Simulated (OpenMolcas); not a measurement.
# Cr⁴⁺ among point charges: CASSCF and CASPT2 levels and susceptibility

Aim: the splitting of the states of Cr⁴⁺ in the field of 2 point charges, its lowest levels with spin-orbit coupling and its magnetic susceptibility.

The numbers are computed with OpenMolcas 26.06 (state-averaged CASSCF and CASPT2, spin-orbit coupling by RASSI with atomic mean-field integrals), except any that are marked as measured or tabulated.

**1. The system**

```
Species                           : Cr⁴⁺ (chromium, Z = 24, 20 electrons)
Basis                             : ANO-RCC-VDZP [5s4p2d1f], 34 functions
Scalar Hamiltonian                : DKH2, point nucleus
Inactive shells                   : 1s 2s 2p 3s 3p
Active space                      : 2 electrons in 5 orbitals (3d)
Some configurations of this space : 3d2
Orbitals                          : optimised for each spin and parity, averaged over all roots
```

Outer shells as boxes (Hund's rule):

3d2
```
3d [↑ ][↑ ][  ][  ][  ]
```

The ion sits among 2 point charges of -1.95 e arranged as a linear pair (D∞h), 2.05 Å from the ion.

The work runs as a chain of OpenMolcas steps in one folder; each step below is one input file. Labels, J, g values, rates, χT and fits are worked out afterwards by a script from the matrices that RASSI stores. The input lists half of the charges; inversion (Group=XYZ) makes the rest.

**2. One- and two-electron integrals**

Input file a.inp:

```
&GATEWAY
Coord
1

Cr 0.0 0.0 0.0
Basis=ANO-RCC-VDZP
Group=XYZ
NoMove
AngMom=0.0 0.0 0.0
AMFI
XField
1 Angstrom 0
0.000000 0.000000 2.050000 -1.950000
&SEWARD
```

Command:

```sh
> OMP_NUM_THREADS=1 MOLCAS_MEM=1689 MOLCAS_PROJECT=a pymolcas a.inp > a.log
```

Standard output:

```text
Basis set label: CR.ANO-RCC...5S4P2D1F.

      Electronic valence basis set:
      ------------------
      Associated Effective Charge  24.000000 au
      Associated Actual Charge     24.000000 au
      Nuclear Model: Point charge

      Shell  nPrim  nBasis  Cartesian Spherical Contaminant
         s      21       5        X
         p      15       4        X
         d      10       2                 X
         f       6       1                 X
                  Relativistic Douglas-Kroll-Hess integrals:
                    - DKH order of Hamiltonian: 2
                    - DKH order of Properties : 0
                  Atomic mean-field integrals
```

**3. CASSCF: triplets of even parity, 10 roots**

Input file a.inp:

```
&RASSCF
FileOrb=start.orb
Symmetry=1
Spin=3
nActEl=2 0 0
Inactive=3 6
Ras2=5 0
CIRoot=10 10 1
SDav=10
CIMx=300
Iter=120 100
PrWF=0.3
OrbListing=Nothing
MaxOrb=0
>>> COPY $Project.JobIph JOB001
```

Command:

```sh
> OMP_NUM_THREADS=1 MOLCAS_MEM=1689 MOLCAS_PROJECT=a pymolcas a.inp > a.log
```

start.orb holds the contracted functions of the basis, ordered by shell, or the orbitals of the step before.

Standard output, cut to the lines that bear on the results:

```text
[...]
      Number of active orbitals                  5
[...]
      Spin quantum number                      1.0
[...]
      Active orbitals                            5   0
[...]
      Number of CSFs                            10
      Number of root(s) required                10
[...]
      Convergence after  9 iterations
[...]
      Natural orbitals and occupation numbers for root  1
      sym 1:   0.500000   0.500000  -0.000000   0.500000   0.500000
      Natural orbitals and occupation numbers for root  2
      sym 1:   0.500000   0.500000   0.000000   0.500000   0.500000
      Natural orbitals and occupation numbers for root  3
      sym 1:   0.553849   0.446151  -0.000000   0.446151   0.553849
::    RASSCF root number  1 Total energy:  -1050.04086240
::    RASSCF root number  2 Total energy:  -1050.04086240
::    RASSCF root number  3 Total energy:  -1050.03259824
[...]
::    RASSCF root number  7 Total energy:  -1050.02538033
::    RASSCF root number  8 Total energy:  -1049.96290051
::    RASSCF root number  9 Total energy:  -1049.92169737
::    RASSCF root number 10 Total energy:  -1049.92169737
```

**4. CASSCF: singlets of even parity, 15 roots**

Input file a.inp:

```
&RASSCF
FileOrb=start.orb
Symmetry=1
Spin=1
nActEl=2 0 0
Inactive=3 6
Ras2=5 0
CIRoot=15 15 1
SDav=15
CIMx=300
Iter=120 100
PrWF=0.3
OrbListing=Nothing
MaxOrb=0
>>> COPY $Project.JobIph JOB002
```

Standard output, cut to the lines that bear on the results:

```text
[...]
      Number of active orbitals                  5
[...]
      Spin quantum number                      0.0
[...]
      Active orbitals                            5   0
[...]
      Number of CSFs                            15
      Number of root(s) required                15
[...]
      Convergence after  7 iterations
[...]
      Natural orbitals and occupation numbers for root  1
      sym 1:   0.752642   0.155950   0.169383   0.752642   0.169383
      Natural orbitals and occupation numbers for root  2
      sym 1:   0.487336  -0.000000   0.512664   0.487336   0.512664
      Natural orbitals and occupation numbers for root  3
      sym 1:   0.487336   0.487336  -0.000000   0.512664   0.512664
::    RASSCF root number  1 Total energy:  -1049.97287529
::    RASSCF root number  2 Total energy:  -1049.96485590
::    RASSCF root number  3 Total energy:  -1049.96485590
[...]
::    RASSCF root number 12 Total energy:  -1049.88458856
::    RASSCF root number 13 Total energy:  -1049.88458856
::    RASSCF root number 14 Total energy:  -1049.87895160
::    RASSCF root number 15 Total energy:  -1049.74379174
```

**5. State interaction with spin-orbit coupling**

Input file a.inp:

```
&RASSI
NrOfJobIphs=2 10 15
1 2 3 4 5 6 7 8 9 10
1 2 3 4 5 6 7 8 9 10 11 12 13 14 15
IphNames
JOB001
JOB002
EJob
SpinOrbit
DIPRint=1.0
SOCoupling=1000.0
Subsets=2
Property=9
'ANGMOM' 1 'ANGMOM' 2 'ANGMOM' 3 'MLTPL  1' 1 'MLTPL  1' 2 'MLTPL  1' 3
'AMFI' 1 'AMFI' 2 'AMFI' 3
SOProperty=3
'ANGMOM' 1 'ANGMOM' 2 'ANGMOM' 3
```

Command:

```sh
> OMP_NUM_THREADS=1 MOLCAS_MEM=1689 MOLCAS_PROJECT=a pymolcas a.inp > a.log
```

Standard output, cut to the lines that bear on the results:

```text
SPIN-FREE ENERGIES:
  (Shifted by EMIN (a.u.) =      -1050.0408623985)
 SF State       Relative EMIN(au)   Rel lowest level(eV)    D:o, cm**(-1)      L_eff
     1             0.0000000000        0.0000000000              0.0000         3.0
     2             0.0000000000        0.0000000000              0.0000         3.0
     3             0.0082641604        0.2248792604           1813.7736         2.8
     4             0.0130614348        0.3554197465           2866.6536         2.9
     5             0.0130614348        0.3554197465           2866.6536         2.9
     6             0.0154820727        0.4212886609           3397.9222         3.0
     7             0.0154820727        0.4212886609           3397.9222         3.0
    11             0.0679871116        1.8500235531          14921.4463         2.1
    12             0.0760065026        2.0682423003          16681.4991         2.1
    13             0.0760065026        2.0682423003          16681.4991         2.1
[...]
Eigenvalues of complex Hamiltonian:
   -----------------------------------
  (Shifted by EMIN (a.u.) =      -1050.0408623985)
 SO State       Relative EMIN(au)   Rel lowest level(eV)    D:o, cm**(-1)     J-value
     1            -0.0024461140        0.0000000000              0.0000         1.4
     2            -0.0024461140        0.0000000000              0.0000         1.4
     3            -0.0001109848        0.0635421015            512.5016         1.7
     4            -0.0001109848        0.0635421015            512.5016         1.7
     5             0.0022665508        0.1282381419           1034.3104         1.6
     6             0.0022665508        0.1282381419           1034.3104         1.6
     7             0.0069388268        0.2553772493           2059.7564         2.3
     8             0.0076142159        0.2737555227           2207.9872         2.5
     9             0.0076142159        0.2737555227           2207.9872         2.5
    10             0.0121258577        0.3965235503           3198.1781         2.5
    11             0.0121258577        0.3965235503           3198.1781         2.5
[...]
```

These steps took 4.4 s in all on 1 thread of Arm Neoverse V2, shared host.

States without spin-orbit coupling:

| state | degeneracy | E (cm-1) | free-ion L (%) |
| --- | --- | --- | --- |
| 3Phi | 2 | 0 | F (100) |
| 3Sigma | 1 | 1814 | F (87) |
| 3Pi | 2 | 2867 | F (95) |
| 3Delta | 2 | 3398 | F (100) |
| 1Sigma | 1 | 14921 | D (92) |
| 1Pi | 2 | 16681 | D (95) |
| 3Sigma | 1 | 17111 | P (87) |
| 1Gamma | 2 | 17958 | G (100) |
| 1Delta | 2 | 19871 | D (97) |
| 1Phi | 2 | 24628 | G (100) |
| 3Pi | 2 | 26154 | P (95) |
| 1Delta | 2 | 30277 | G (97) |
| 1Pi | 2 | 34298 | G (95) |
| 1Sigma | 1 | 35535 | G (95) |
| 1Sigma | 1 | 65199 | S (96) |

With spin-orbit coupling:

```tsv
E (cm-1)	Degeneracy	2S+1	g
0.0	2	3	0.00 0.00 2.01
512.5	2	3	0.00 0.00 6.01
1034	2	3	0.00 0.00 10.00
2060	1	3	
2208	2	3	0.00 0.00 3.74
3198	2	3	0.00 0.00 1.33
3239	1	3	
3342	2	3	0.00 0.00 5.46
3499	1	3	
3925	2	3	0.00 0.00 0.94
4176	2	3	0.00 0.00 4.53
4287	2	3	0.00 0.00 7.99
15445	1	1	
17027	2	1	0.00 0.00 2.50
17670	1	3	
17848	2	3	0.00 0.00 3.50
18501	2	1	0.00 0.00 8.00
20385	2	1	0.00 0.00 4.01
25170	2	1	0.00 0.00 6.00
26522	1	3	
26522	1	3	
26700	2	3	0.00 0.00 2.00
26891	2	3	0.00 0.00 5.99
30823	2	1	0.00 0.00 4.00
```

Principal g values are given for doublets only; a zero marks a field direction without first-order Zeeman splitting.

Powder χT (cm³ K/mol): 0.13 at 2 K, 0.13 at 5 K, 0.14 at 10 K, 0.15 at 20 K, 0.19 at 50 K, 0.26 at 100 K, 0.33 at 150 K, 0.41 at 200 K, 0.49 at 250 K, 0.58 at 300 K.

Orbitals of the lowest block (energies include the constant potential of the surroundings):

| shell | space | energy (hartree) | mean occupation | ⟨r²⟩ (bohr²) |
| --- | --- | --- | --- | --- |
| 1s | inactive | -223.3199 | 2.000 | 0.00539 |
| 2s | inactive | -27.9474 | 2.000 | 0.100 |
| 2p | inactive | -23.5778 | 6.000 | 0.0823 |
| 3s | inactive | -4.5803 | 2.000 | 0.891 |
| 3p | inactive | -3.2506 | 6.000 | 0.997 |
| 3d | RAS2 |  | 2.000 | 1.27 |

**6. CASPT2: IPEA 0.25, imaginary shift 0.1 (closed shells correlated: 3s 3p)**

Input file a.inp:

```
>>> COPY JOB001 $Project.JobIph
&CASPT2
Multistate=10 1 2 3 4 5 6 7 8 9 10
NoMult
Frozen=2 3
IPEA=0.25
Imaginary=0.1
MaxIter=60
WThr=0.0 0.3 0.05
PrWF=0.5
NoMix
>>> COPY JOB002 $Project.JobIph
&CASPT2
Multistate=15 1 2 3 4 5 6 7 8 9 10 11 12 13 14 15
NoMult
Frozen=2 3
IPEA=0.25
Imaginary=0.1
MaxIter=60
WThr=0.0 0.3 0.05
PrWF=0.5
NoMix
```

Command:

```sh
> OMP_NUM_THREADS=1 MOLCAS_MEM=1689 MOLCAS_PROJECT=a pymolcas a.inp > a.log
```

Standard output, cut to the lines that bear on the results:

```text
[...]
      Active orbitals                            5   0
[...]
      E2 (Variational):          -0.2304019538
      Total energy:           -1050.2712643523
[...]
::    CASPT2 Root  1     Total energy:  -1050.27126435
::    CASPT2 Root  2     Total energy:  -1050.27126435
[...]
::    CASPT2 Root 12     Total energy:  -1050.11869807
::    CASPT2 Root 13     Total energy:  -1050.11869808
::    CASPT2 Root 14     Total energy:  -1050.11360084
::    CASPT2 Root 15     Total energy:  -1050.00708851
```

This run: 1.4 s of run time, 1 thread of Arm Neoverse V2, shared host.

SS-CASPT2: lowest energy less the reference's lowest, -0.2304 hartree; reference weights 0.956 to 0.966.

Spin-free states, with their symmetry labels:

| state | degeneracy | E (cm-1) | free-ion L (%) |
| --- | --- | --- | --- |
| 3Phi | 2 | 0 | F (100) |
| 3Sigma | 1 | 1487 | F (87) |
| 3Pi | 2 | 2749 | F (95) |
| 3Delta | 2 | 4383 | F (100) |
| 1Sigma | 1 | 12381 | D (92) |
| 1Pi | 2 | 14118 | D (95) |
| 3Sigma | 1 | 14754 | P (87) |
| 1Gamma | 2 | 16972 | G (100) |
| 1Delta | 2 | 17499 | D (97) |
| 1Phi | 2 | 22851 | G (100) |
| 3Pi | 2 | 23987 | P (95) |
| 1Delta | 2 | 28841 | G (97) |
| 1Pi | 2 | 33484 | G (95) |
| 1Sigma | 1 | 34603 | G (95) |
| 1Sigma | 1 | 57980 | S (96) |

With spin-orbit coupling:

```tsv
E (cm-1)	Degeneracy	2S+1	g
0	2	3	0.00 0.00 2.00
510	2	3	0.00 0.00 6.01
1030	2	3	0.00 0.00 10.00
1760	1	3	
1900	2	3	0.00 0.00 3.83
3120	1	3	
3270	2	3	0.00 0.00 2.02
3340	1	3	
3360	2	3	0.00 0.00 5.90
4680	2	3	0.00 0.00 0.15
5010	2	3	0.00 0.00 4.10
5260	2	3	0.00 0.00 8.00
12910	1	1	
14510	2	1	0.00 0.00 2.35
15310	1	3	
15450	2	3	0.00 0.00 3.66
17510	2	1	0.00 0.00 8.00
18010	2	1	0.00 0.00 4.01
23390	2	1	0.00 0.00 6.00
24350	1	3	
24350	1	3	
24530	2	3	0.00 0.00 2.00
24720	2	3	0.00 0.00 5.99
29380	2	1	0.00 0.00 4.00
```

Powder χT (cm³ K/mol): 0.13 at 2 K, 0.13 at 5 K, 0.14 at 10 K, 0.15 at 20 K, 0.19 at 50 K, 0.26 at 100 K, 0.33 at 150 K, 0.41 at 200 K, 0.49 at 250 K, 0.58 at 300 K.

**7. The methods side by side**

A. CASSCF
B. SS-CASPT2, IPEA 0.25, imaginary shift 0.1 (closed shells correlated: 3s 3p)

| method | ground state | first state of that spin (cm-1) | first gap with spin-orbit (cm-1) | χT at 300 K |
| --- | --- | --- | --- | --- |
| A | 3Phi | 3Sigma 1814 | 512.5 | 0.58 |
| B | 3Phi | 3Sigma 1487 | 513.8 | 0.58 |

**8. Outcome**

```
                                            quantity                                                                        value
                                              method  SS-CASPT2, IPEA 0.25, imaginary shift 0.1 (closed shells correlated: 3s 3p)
                              spin-free ground state                                             3Phi, 2-fold in its orbital part
first state of the same spin within the active space                                                          3Sigma at 1490 cm⁻¹
                                        lowest level                                                 2-fold, g = 0.00, 0.00, 2.00
                                          next level                                                                   513.8 cm⁻¹
                                         χT at 300 K                                                               0.58 cm³ K/mol
                           effective moment at 300 K                                                                      2.16 μB
```

Cost by method:

| method | time of its own steps | time with the reference |
| --- | --- | --- |
| A. CASSCF | 4.4 s | 4.4 s |
| B. SS-CASPT2, IPEA 0.25, imaginary shift 0.1, +3s 3p | 1.4 s | 5.7 s |

Times are of one thread on a shared host.

In words: The spin-free ground state (3Phi) comes to 100 % from free-ion F terms and keeps the highest spin of the shell. χT at 300 K is 0.58, against 1.00 cm³ K/mol for the spin alone, so spin-orbit coupling lowers it. The field of point charges can differ much from that of real complexes. This is an electrostatic model: the charges have no orbitals.
